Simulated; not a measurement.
# BaTiO3 (R3m): energy and pressure against volume, part 2 of 4

Aim: energy and pressure of BaTiO3 (R3m) over a wide range of volumes, and a fit.

DFT PBE, scalar-relativistic, plane waves, PAW. The steps go on from the part before.

## 3. Volume × 1.04

input.yaml reads:

```yaml
crystal:
  lattice:
    - [2.9009591213, 1.6748695296, 2.3873185361]
    - [-2.9009591213, 1.6748695296, 2.3873185361]
    - [0.0, -3.3497390592, 2.387318536]
  atoms:
    - { symbol: Ba, position: [-0.0054253403, -0.0054253403, -0.0054253403] }
    - { symbol: Ti, position: [0.4803398289, 0.4803398289, 0.4803398289] }
    - { symbol: O, position: [0.511204722, 0.511204722, 0.0218760674] }
    - { symbol: O, position: [0.0218760674, 0.511204722, 0.511204722] }
    - { symbol: O, position: [0.511204722, 0.0218760674, 0.511204722] }
basis:
  ecutwfc: 420
  ecutrho_ratio: 4
kpoints:
  mp_grid: { grid: [6, 6, 6] }
hamiltonian:
  xc: pbe
scf:
  occupations: { method: gaussian, width: 0.05 }
output:
  forces: true
  stress: true
  eigenvalues: true
relax:
  f_tol: 0.01
  max_steps: 40
  cell: { stress_tol: 0.1, fix: [volume] }
```

Launch:

```console
$ dft run input.yaml --threads 2 --pin off --max-ram 5120MiB --backend cpu --events-out ev --progress --plain --runs-dir out
```

The program printed:

```text
Warning: RAYON_NUM_THREADS=2 ignored (pool sized by the plan → 2); use --threads N
Engine: dft, x86_64-unknown-linux-gnu
Pseudopotentials: kind: paw
Pseudopotential: Ba, paw, valence charge 10, recommended cutoff 420 eV (normal), Ba.paw
Pseudopotential: Ti, paw, valence charge 12, recommended cutoff 420 eV (normal), Ti.paw
Pseudopotential: O, paw, valence charge 6, recommended cutoff 420 eV (normal), O.paw
Functional definition: PBE
  parameter kappa = 0.804
  parameter beta = 0.06672455060314922
  exchange = pbe_x(kappa = kappa, mu = beta*pi^2/3)
  correlation = pbe_c(beta = beta)
Crystal: 5 atoms, lattice volume = 69.596 Å³
Basis set: ecut = 420 eV, 1357 PW (Γ), exchange–correlation on 60×60×60 points (8 copies of the dense FFT grid, shifted against one another)
Bands: 25, of which v1, the nominal top of the filled ones, is band 20 counted from 1 (19 counted from 0)
Symmetry: 6 space group operations
Space group: R3m (ITA 160), of the structure as read, at distance tolerance 4.1e-5 Å
k-points: 32 of 216 (time reversal used)
Non-local potential: Ba, projectors of the file, l = 0: 3, l = 1: 2, l = 2: 2, l = 3: 2
Non-local potential: Ti, projectors of the file, l = 0: 3, l = 1: 2, l = 2: 3, l = 3: 1
Non-local potential: O, projectors of the file, l = 0: 2, l = 1: 2, l = 2: 1
PAW form: soft (Blöchl's): semilocal exchange-correlation on the pseudo side does not see the compensation charge
PAW one-centre angular grid: Ba, 194 points (default); XC on 64 Gauss nodes
PAW one-centre angular grid: Ti, 590 points (default); XC on 64 Gauss nodes
PAW one-centre angular grid: O, 110 points (default); XC on 64 Gauss nodes
Initial density: superposition of atomic densities (neutral atoms: chi_scale 0, normalization atom), corrected by the library's trained network
Initial wavefunctions: pseudopotential atomic-orbital guess
Functional: x = pbe(κ = 0.804, μ = 0.2195149727645171), c = pbe(β = 0.06672455060314922)
SCF iter   1: F=—  HF=-10159.583884 eV  |F-HF|=—  |Δ(HF+E_count)|=         —  Δρ=1.45e-3  dr2=1.03e-3  ethr=1.77e-3  ⟨swp⟩=6.2  Hψ=4003  notcnv=0
preconditioner: auto → Resta (q_TF=auto, 2.488 Å⁻¹)  ε∞=5.6  [insulator: Δε(μ)=2.501 eV  Ē_g=11.784 eV  σ=0.050 eV  W_gap=1.00  n_scr=18 (ndim 8)  ℏωp=25.2 eV  f_vac=0.000  D(μ)=0.00/eV (n_scr^D=0)  ε∞_Penn≈5.6]
SCF iter   2: F=—  HF=-10159.584369 eV  |F-HF|=—  |Δ(HF+E_count)|=   4.85e-4  Δρ=7.03e-4  dr2=2.42e-4  ethr=2.58e-6  ⟨swp⟩=2.0  Hψ=1635  notcnv=0
SCF iter   3: F=—  HF=-10159.584598 eV  |F-HF|=—  |Δ(HF+E_count)|=   2.29e-4  Δρ=1.09e-4  dr2=1.01e-5  ethr=6.04e-7  ⟨swp⟩=2.9  Hψ=1393  notcnv=0  defer=3
SCF iter   4: F=—  HF=-10159.584810 eV  |F-HF|=—  |Δ(HF+E_count)|=   2.12e-4  Δρ=3.02e-5  dr2=4.70e-7  ethr=2.52e-8  ⟨swp⟩=2.0  Hψ=1340  notcnv=0  defer=3
iter 5 did not close the SCF: its close was put off for the readings that it lacked (scf_convergence_deferred on its scf_iter line)
SCF iter   5: F=-10159.584811 eV  HF=-10159.584811 eV  |F-HF|=2.16e-8  |Δ(HF+E_count)|=   2.68e-7  Δρ=8.20e-6  dr2=3.95e-8  ethr=1.18e-9  ⟨swp⟩=2.0  Hψ=1317  notcnv=0  defer=3
SCF iter   6: F=-10159.584811 eV  HF=-10159.584811 eV  |F-HF|=1.44e-9  |Δ(HF+E_count)|=   3.37e-9  Δρ=2.35e-6  dr2=2.01e-9  ethr=9.88e-11  ⟨swp⟩=6.6  Hψ=3781  notcnv=0
SCF 1 converged in 6 iterations: F = -10159.584811 eV  dr2 = 2.01e-9
relax step   1: F+E_penalty+E_count = -10159.58481058 eV  Δ(F+E_penalty+E_count) = +0.000e0 eV  max|allowed force component| = 4.528e-1 eV/Å  Δτ_max = 0.0000 Å  P = -5.513 GPa  Ω = 69.596 Å³  fix = [volume]  reactions: volume -5.513 GPa  (6 SCF iters, dr2 threshold 1.00e-7 eV, accepted)
Initial density: handed on by an earlier stage of this run
Initial wavefunctions: those handed on with the density
iter 1 solved again at ethr=9.85e-6 eV; its pass at ethr=3.10e-3 eV (dr2=3.94e-3 eV) is discarded
SCF iter   1: F=—  HF=-10159.590206 eV  |F-HF|=—  |Δ(HF+E_count)|=         —  Δρ=2.08e-3  dr2=4.23e-3  ethr=9.85e-6  ⟨swp⟩=2.0  Hψ=3653  notcnv=0
preconditioner: auto → Resta (q_TF=auto, 2.488 Å⁻¹)  ε∞=5.5  [insulator: Δε(μ)=2.548 eV  Ē_g=11.828 eV  σ=0.050 eV  W_gap=1.00  n_scr=18 (ndim 8)  ℏωp=25.2 eV  f_vac=0.000  D(μ)=0.00/eV (n_scr^D=0)  ε∞_Penn≈5.5]
SCF iter   2: F=—  HF=-10159.589319 eV  |F-HF|=—  |Δ(HF+E_count)|=   8.87e-4  Δρ=1.18e-3  dr2=1.51e-3  ethr=9.85e-6  ⟨swp⟩=1.3  Hψ=810  notcnv=0
SCF iter   3: F=—  HF=-10159.588900 eV  |F-HF|=—  |Δ(HF+E_count)|=   4.20e-4  Δρ=1.91e-4  dr2=2.35e-5  ethr=3.78e-6  ⟨swp⟩=2.1  Hψ=1172  notcnv=0
SCF iter   4: F=—  HF=-10159.589092 eV  |F-HF|=—  |Δ(HF+E_count)|=   1.92e-4  Δρ=6.91e-5  dr2=2.80e-6  ethr=5.87e-8  ⟨swp⟩=2.3  Hψ=1438  notcnv=0
iter 5 did not close the SCF: its close was put off for the readings that it lacked (scf_convergence_deferred on its scf_iter line)
SCF iter   5: F=-10159.589093 eV  HF=-10159.589093 eV  |F-HF|=1.97e-9  |Δ(HF+E_count)|=   1.49e-6  Δρ=1.75e-5  dr2=1.84e-7  ethr=6.99e-9  ⟨swp⟩=2.0  Hψ=1202  notcnv=0
SCF iter   6: F=-10159.589093 eV  HF=-10159.589093 eV  |F-HF|=8.07e-9  |Δ(HF+E_count)|=   6.80e-8  Δρ=5.92e-6  dr2=1.68e-8  ethr=4.60e-10  ⟨swp⟩=3.5  Hψ=3075  notcnv=0
SCF 2 converged in 6 iterations: F = -10159.589093 eV  dr2 = 1.68e-8
relax step   2: F+E_penalty+E_count = -10159.58909342 eV  Δ(F+E_penalty+E_count) = -4.283e-3 eV  max|allowed force component| = 5.568e-1 eV/Å  Δτ_max = 0.0305 Å  P = -4.908 GPa  Ω = 69.596 Å³  energy of the carried Pulay correction = +8.370e-15 eV  fix = [volume]  reactions: volume -4.908 GPa  (6 SCF iters, dr2 threshold 5.00e-7 eV, accepted)
iter 1 solved again at ethr=5.80e-6 eV; its pass at ethr=3.10e-3 eV (dr2=2.32e-3 eV) is discarded
SCF iter   1: F=—  HF=-10159.596778 eV  |F-HF|=—  |Δ(HF+E_count)|=         —  Δρ=1.59e-3  dr2=2.42e-3  ethr=5.80e-6  ⟨swp⟩=1.2  Hψ=3416  notcnv=0
preconditioner: auto → Resta (q_TF=auto, 2.488 Å⁻¹)  ε∞=5.5  [insulator: Δε(μ)=2.620 eV  Ē_g=11.869 eV  σ=0.050 eV  W_gap=1.00  n_scr=18 (ndim 8)  ℏωp=25.2 eV  f_vac=0.000  D(μ)=0.00/eV (n_scr^D=0)  ε∞_Penn≈5.5]
SCF iter   2: F=—  HF=-10159.596317 eV  |F-HF|=—  |Δ(HF+E_count)|=   4.60e-4  Δρ=8.51e-4  dr2=7.69e-4  ethr=5.80e-6  ⟨swp⟩=1.0  Hψ=800  notcnv=0
SCF iter   3: F=—  HF=-10159.596124 eV  |F-HF|=—  |Δ(HF+E_count)|=   1.93e-4  Δρ=1.09e-4  dr2=7.47e-6  ethr=1.92e-6  ⟨swp⟩=2.2  Hψ=1128  notcnv=0
SCF iter   4: F=—  HF=-10159.596304 eV  |F-HF|=—  |Δ(HF+E_count)|=   1.80e-4  Δρ=4.37e-5  dr2=1.09e-6  ethr=1.87e-8  ⟨swp⟩=2.0  Hψ=1440  notcnv=0
iter 5 did not close the SCF: its close was put off for the readings that it lacked (scf_convergence_deferred on its scf_iter line)
SCF iter   5: F=-10159.596304 eV  HF=-10159.596304 eV  |F-HF|=2.50e-9  |Δ(HF+E_count)|=   3.51e-7  Δρ=7.17e-6  dr2=5.26e-8  ethr=2.73e-9  ⟨swp⟩=2.7  Hψ=1449  notcnv=0
SCF iter   6: F=-10159.596304 eV  HF=-10159.596304 eV  |F-HF|=1.41e-9  |Δ(HF+E_count)|=   1.79e-8  Δρ=1.76e-6  dr2=1.86e-9  ethr=1.32e-10  ⟨swp⟩=2.2  Hψ=2461  notcnv=0
SCF 3 converged in 6 iterations: F = -10159.596304 eV  dr2 = 1.86e-9
relax step   3: F+E_penalty+E_count = -10159.59630436 eV  Δ(F+E_penalty+E_count) = -7.211e-3 eV  max|allowed force component| = 4.080e-1 eV/Å  Δτ_max = 0.0110 Å  P = -4.479 GPa  Ω = 69.596 Å³  energy of the carried Pulay correction = +1.167e-14 eV  fix = [volume]  reactions: volume -4.479 GPa  (6 SCF iters, dr2 threshold 5.00e-7 eV, accepted)
Basis set: ecut = 420 eV, 1359 PW (Γ), exchange–correlation on 60×60×60 points (8 copies of the dense FFT grid, shifted against one another)
iter 1 solved again at ethr=3.41e-5 eV; its pass at ethr=3.10e-3 eV (dr2=1.36e-2 eV) is discarded
SCF iter   1: F=—  HF=-10159.606798 eV  |F-HF|=—  |Δ(HF+E_count)|=         —  Δρ=4.14e-3  dr2=1.41e-2  ethr=3.41e-5  ⟨swp⟩=1.0  Hψ=3497  notcnv=0
preconditioner: auto → Resta (q_TF=auto, 2.488 Å⁻¹)  ε∞=5.4  [insulator: Δε(μ)=2.801 eV  Ē_g=11.967 eV  σ=0.050 eV  W_gap=1.00  n_scr=18 (ndim 8)  ℏωp=25.2 eV  f_vac=0.000  D(μ)=0.00/eV (n_scr^D=0)  ε∞_Penn≈5.4]
SCF iter   2: F=—  HF=-10159.604323 eV  |F-HF|=—  |Δ(HF+E_count)|=   2.47e-3  Δρ=2.20e-3  dr2=4.37e-3  ethr=3.41e-5  ⟨swp⟩=2.0  Hψ=960  notcnv=0
SCF iter   3: F=—  HF=-10159.603382 eV  |F-HF|=—  |Δ(HF+E_count)|=   9.41e-4  Δρ=2.54e-4  dr2=4.85e-5  ethr=1.09e-5  ⟨swp⟩=2.4  Hψ=1183  notcnv=0
SCF iter   4: F=—  HF=-10159.603540 eV  |F-HF|=—  |Δ(HF+E_count)|=   1.58e-4  Δρ=9.03e-5  dr2=4.50e-6  ethr=1.21e-7  ⟨swp⟩=2.0  Hψ=1434  notcnv=0
iter 5 did not close the SCF: its close was put off for the readings that it lacked (scf_convergence_deferred on its scf_iter line)
SCF iter   5: F=-10159.603541 eV  HF=-10159.603541 eV  |F-HF|=3.18e-8  |Δ(HF+E_count)|=   1.19e-6  Δρ=1.46e-5  dr2=2.13e-7  ethr=1.12e-8  ⟨swp⟩=2.9  Hψ=1540  notcnv=0
SCF iter   6: F=-10159.603541 eV  HF=-10159.603541 eV  |F-HF|=3.85e-9  |Δ(HF+E_count)|=   4.09e-8  Δρ=4.00e-6  dr2=1.01e-8  ethr=5.32e-10  ⟨swp⟩=3.8  Hψ=3216  notcnv=0
SCF 4 converged in 6 iterations: F = -10159.603541 eV  dr2 = 1.01e-8
relax step   4: F+E_penalty+E_count = -10159.60354118 eV  Δ(F+E_penalty+E_count) = -7.237e-3 eV  max|allowed force component| = 6.678e-2 eV/Å  Δτ_max = 0.0282 Å  P = -3.062 GPa  Ω = 69.596 Å³  energy of the carried Pulay correction = -3.671e-17 eV  fix = [volume]  reactions: volume -3.062 GPa  (6 SCF iters, dr2 threshold 5.00e-7 eV, accepted)
iter 1 solved again at ethr=1.10e-6 eV; its pass at ethr=3.10e-3 eV (dr2=4.41e-4 eV) is discarded
SCF iter   1: F=—  HF=-10159.604086 eV  |F-HF|=—  |Δ(HF+E_count)|=         —  Δρ=6.06e-4  dr2=4.68e-4  ethr=1.10e-6  ⟨swp⟩=2.0  Hψ=3592  notcnv=0
preconditioner: auto → Resta (q_TF=auto, 2.488 Å⁻¹)  ε∞=5.4  [insulator: Δε(μ)=2.852 eV  Ē_g=12.022 eV  σ=0.050 eV  W_gap=1.00  n_scr=18 (ndim 8)  ℏωp=25.2 eV  f_vac=0.000  D(μ)=0.00/eV (n_scr^D=0)  ε∞_Penn≈5.4]
SCF iter   2: F=—  HF=-10159.604000 eV  |F-HF|=—  |Δ(HF+E_count)|=   8.55e-5  Δρ=3.52e-4  dr2=1.72e-4  ethr=1.10e-6  ⟨swp⟩=1.0  Hψ=800  notcnv=0
SCF iter   3: F=—  HF=-10159.604123 eV  |F-HF|=—  |Δ(HF+E_count)|=   1.22e-4  Δρ=6.01e-5  dr2=1.86e-6  ethr=4.31e-7  ⟨swp⟩=2.1  Hψ=1151  notcnv=0
SCF iter   4: F=—  HF=-10159.604123 eV  |F-HF|=—  |Δ(HF+E_count)|=   3.60e-7  Δρ=2.34e-5  dr2=3.01e-7  ethr=4.66e-9  ⟨swp⟩=2.0  Hψ=1323  notcnv=0
iter 5 did not close the SCF: its close was put off for the readings that it lacked (scf_convergence_deferred on its scf_iter line)
SCF iter   5: F=-10159.604123 eV  HF=-10159.604123 eV  |F-HF|=2.25e-9  |Δ(HF+E_count)|=   1.91e-7  Δρ=4.08e-6  dr2=1.39e-8  ethr=7.54e-10  ⟨swp⟩=2.1  Hψ=1315  notcnv=0
SCF iter   6: F=-10159.604123 eV  HF=-10159.604123 eV  |F-HF|=3.18e-10  |Δ(HF+E_count)|=   3.33e-9  Δρ=9.72e-7  dr2=4.92e-10  ethr=3.49e-11  ⟨swp⟩=2.5  Hψ=2399  notcnv=0
SCF 5 converged in 6 iterations: F = -10159.604123 eV  dr2 = 4.92e-10
relax step   5: F+E_penalty+E_count = -10159.60412323 eV  Δ(F+E_penalty+E_count) = -5.820e-4 eV  max|allowed force component| = 2.016e-3 eV/Å  Δτ_max = 0.0083 Å  P = -3.220 GPa  Ω = 69.596 Å³  energy of the carried Pulay correction = +7.342e-17 eV  fix = [volume]  reactions: volume -3.220 GPa  (6 SCF iters, dr2 threshold 2.79e-7 eV, accepted)
Initial wavefunctions: pseudopotential atomic-orbital guess (no wavefunctions were taken with the density)
iter 1 solved again at ethr=2.62e-8 eV; its pass at ethr=3.10e-3 eV (dr2=1.05e-5 eV) is discarded
SCF iter   1: F=—  HF=-10159.603998 eV  |F-HF|=—  |Δ(HF+E_count)|=         —  Δρ=2.74e-5  dr2=5.96e-8  ethr=2.62e-8  ⟨swp⟩=3.1  Hψ=6449  notcnv=0
preconditioner: auto → Resta (q_TF=auto, 2.488 Å⁻¹)  ε∞=5.4  [insulator: Δε(μ)=2.845 eV  Ē_g=12.014 eV  σ=0.050 eV  W_gap=1.00  n_scr=18 (ndim 8)  ℏωp=25.2 eV  f_vac=0.000  D(μ)=0.00/eV (n_scr^D=0)  ε∞_Penn≈5.4]
SCF iter   2: F=—  HF=-10159.604172 eV  |F-HF|=—  |Δ(HF+E_count)|=   1.74e-4  Δρ=1.43e-5  dr2=1.57e-8  ethr=1.49e-10  ⟨swp⟩=3.0  Hψ=1787  notcnv=0
SCF iter   3: F=—  HF=-10159.604172 eV  |F-HF|=—  |Δ(HF+E_count)|=   2.75e-7  Δρ=4.84e-6  dr2=1.92e-9  ethr=3.93e-11  ⟨swp⟩=2.0  Hψ=1326  notcnv=0
iter 4 did not close the SCF: its close was put off for the readings that it lacked (scf_convergence_deferred on its scf_iter line)
SCF iter   4: F=-10159.604172 eV  HF=-10159.604172 eV  |F-HF|=2.91e-11  |Δ(HF+E_count)|=   3.45e-8  Δρ=3.64e-7  dr2=4.33e-11  ethr=4.79e-12  ⟨swp⟩=2.0  Hψ=1380  notcnv=0
iter 5 did not close the SCF: its close was put off for the readings that it lacked (scf_convergence_deferred on its scf_iter line)
SCF iter   5: F=-10159.604172 eV  HF=-10159.604172 eV  |F-HF|=0.00e0  |Δ(HF+E_count)|=  4.00e-11  Δρ=1.17e-7  dr2=5.65e-12  ethr=1.00e-12  ⟨swp⟩=1.1  Hψ=802  notcnv=0
iter 6 did not close the SCF: its close was put off for the readings that it lacked (scf_convergence_deferred on its scf_iter line)
SCF iter   6: F=-10159.604172 eV  HF=-10159.604172 eV  |F-HF|=0.00e0  |Δ(HF+E_count)|=  1.82e-12  Δρ=2.97e-8  dr2=4.76e-13  ethr=1.00e-12  ⟨swp⟩=1.0  Hψ=800  notcnv=0
iter 7 did not close the SCF: its close was put off for the readings that it lacked (scf_convergence_deferred on its scf_iter line)
SCF iter   7: F=-10159.604172 eV  HF=-10159.604172 eV  |F-HF|=5.46e-12  |Δ(HF+E_count)|=  1.82e-12  Δρ=1.14e-8  dr2=4.36e-14  ethr=1.00e-12  ⟨swp⟩=1.0  Hψ=800  notcnv=0
SCF iter   8: F=-10159.604172 eV  HF=-10159.604172 eV  |F-HF|=0.00e0  |Δ(HF+E_count)|=  1.82e-12  Δρ=4.15e-9  dr2=3.20e-15  ethr=1.00e-12  ⟨swp⟩=3.0  Hψ=1885  notcnv=0
SCF 6 converged in 8 iterations: F = -10159.604172 eV  dr2 = 3.20e-15
relax step   6: F+E_penalty+E_count = -10159.60417230 eV  Δ(F+E_penalty+E_count) = -4.907e-5 eV  max|allowed force component| = 2.004e-3 eV/Å  Δτ_max = 0.0000 Å  P = -3.219 GPa  Ω = 69.596 Å³  fix = [volume]  reactions: volume -3.219 GPa  stress off target by 3.55e-3 GPa on what of the cell is left free  SCF on the basis re-selected at this cell (its energy is not comparable with the rows above)  (8 SCF iters)
basis re-selected at this cell: Δ(F+E_penalty+E_count) = -4.907e-5 eV, ΔP = +0.001 GPa vs the last step (what re-selecting the basis moved, of the pressure what is left beyond the Pulay correction that the steps carried, after the strain that the cell walked since its last selection, with what the two solves' SCF thresholds leave and, on support functions, any second-order correction that the steps lacked; it is no measure of the basis error at this ecutwfc). This SCF's stress stands 3.55e-3 GPa from its target on what of the cell is left free (relax.cell.stress_tol is 1.00e-1 GPa) and its largest allowed force component is 2.00e-3 eV/Å (relax.f_tol is 1.00e-2 eV/Å): within both
SCF converged after 8 iterations
Free energy (F): -10159.604172 eV
Harris-Foulkes:  -10159.604172 eV  (|F-HF|=0.00e0)
Internal energy: -10159.604172 eV  (E = F + TS)
E sigma→0 (E₀):  -10159.604172 eV
Fermi energy:    10.508463 eV
--- Per-component energies (eV) ---
  E_band       = -183.595097
  E_kinetic    = 966.273648
  E_local      = -2249.660191  (includes V_loc(G=0)·N_el)
  E_nonlocal   = 203.968485
  E_hartree    = 874.621899
  E_xc         = -490.023718
  E_vxc        = -544.099552  (∫ρ·V_xc dr)
  E_paw        = -6744.617103  (= ΣΔE_a)
  E_vpaw       = -309.328693  (= ΣTr[D̂ρ^β])
  E_aug_tail   = 0.007408  (compensation charges beyond the density's cutoff)
  E_ewald      = -2720.174601
  E_smearing   = -0.000000  (= −TS)
  E_closure    = 0.000000  (closes the sum)
  Σ components = -10159.604172   (vs F -10159.604172, Δ=0.00e0)
--- Forces (eV/Å), atoms counted from 1 ---
  atom   1  Ba     0.00000000    -0.00000000     0.00011467
  atom   2  Ti     0.00000000     0.00000000    -0.00153194
  atom   3  O      0.00000000    -0.00200355     0.00046959
  atom   4  O      0.00173512     0.00100177     0.00046959
  atom   5  O     -0.00173512     0.00100177     0.00046959
  max |Σ_I F_I| component: 8.49e-6 eV/Å
--- Stress (GPa, compression-positive) ---
       -3.221213      -0.000000       0.000000
       -0.000000      -3.221213      -0.000000
        0.000000      -0.000000      -3.215890
  P = ⅓ Tr σ = -3.2194 GPa (-32.194 kbar)
--- Band table (eV; the first three rows and the last of 32) ---
  k-point 0: bands = ["-47.0636", "-23.3382", "-23.3380", "-23.3380", "-15.7601", "-7.4548", "-6.8040", "-6.8040", "-0.9165", "-0.9146", "-0.9146", "6.9770", "6.9807", "6.9807", "7.6776", "7.6776", "8.1607", "8.2872", "8.4429", "8.4429", "11.9466", "11.9466", "12.1587", "13.7135", "13.7135"]
  k-point 1: bands = ["-47.0634", "-23.3470", "-23.3378", "-23.3377", "-15.7411", "-7.4574", "-6.7972", "-6.7964", "-0.8884", "-0.8867", "-0.8464", "6.5758", "6.9290", "6.9422", "7.4860", "7.4933", "7.9931", "7.9950", "8.3909", "8.4715", "11.9317", "12.2172", "12.2245", "13.7152", "14.1954"]
  k-point 2: bands = ["-47.0631", "-23.3647", "-23.3371", "-23.3370", "-15.7027", "-7.5179", "-6.7835", "-6.7156", "-0.8350", "-0.8259", "-0.7115", "5.8662", "6.7744", "6.7831", "7.2150", "7.2374", "7.6836", "7.7304", "8.1770", "8.2638", "12.0366", "12.5847", "12.7639", "13.6960", "14.7336"]
  k-point 31: bands = ["-47.0619", "-23.3696", "-23.3696", "-23.3695", "-15.5844", "-6.7187", "-6.6800", "-6.6800", "-1.4557", "-1.4557", "-1.4344", "5.1033", "5.8619", "5.8619", "6.7652", "6.7652", "6.8467", "9.0375", "9.0375", "9.0868", "13.1900", "13.4830", "13.4830", "15.3518", "15.3518"]
--- Relaxed structure (5 steps of the walk, 5 accepted, 1 SCFs on fresh bases) ---
  F+E_penalty+E_count = -10159.60417230 eV   max|allowed force component| = 2.004e-3 eV/Å   (the final SCF, on the basis selected at the relaxed cell)
  cell:  # Å, volume = 69.5960 Å³
    - [2.8960995523301514, 1.6720638561139316, 2.395336956886624]
    - [-2.8960995523301514, 1.6720638561139316, 2.395336956886624]
    - [-6.2887198165346704e-34, -3.3441277122993713, 2.395336956836708]
  atoms:
    - { symbol: Ba, position: [-0.00862046069910598, -0.00862046069910598, -0.008620460699105978] }
    - { symbol: Ti, position: [0.47599196836686775, 0.47599196836686775, 0.47599196836686775] }
    - { symbol: O, position: [0.5124741951689213, 0.5124741951689213, 0.02688010199439611] }
    - { symbol: O, position: [0.026880101994396055, 0.5124741951689213, 0.5124741951689213] }
    - { symbol: O, position: [0.5124741951689213, 0.026880101994396055, 0.5124741951689213] }
```

Run time: 20 s. Hardware: 2 threads of Intel Xeon Platinum 8488C (Sapphire Rapids), shared host; peak memory 0.44 GiB.

The steps of the relaxation:

```tsv
step	energy from step 1 (meV/atom)	largest force component (eV/Å)	pressure (GPa)	volume (Å³/atom)
1	0.0	0.453	-5.51	13.919
2	-0.9	0.557	-4.91	13.919
3	-2.3	0.408	-4.48	13.919
4	-3.7	0.067	-3.06	13.919
5	-3.9	0.002	-3.22	13.919
6	-3.9	0.002	-3.22	13.919
```

Step 1 is the start. Step 6 repeats the geometry before it on a plane-wave basis chosen anew for the final cell, which leaves the energy as it was.

This gives: volume 13.919 Å³/atom, pressure -3.22 GPa, mesh gap 2.84 eV.

(Continued in part 3 of 4.)
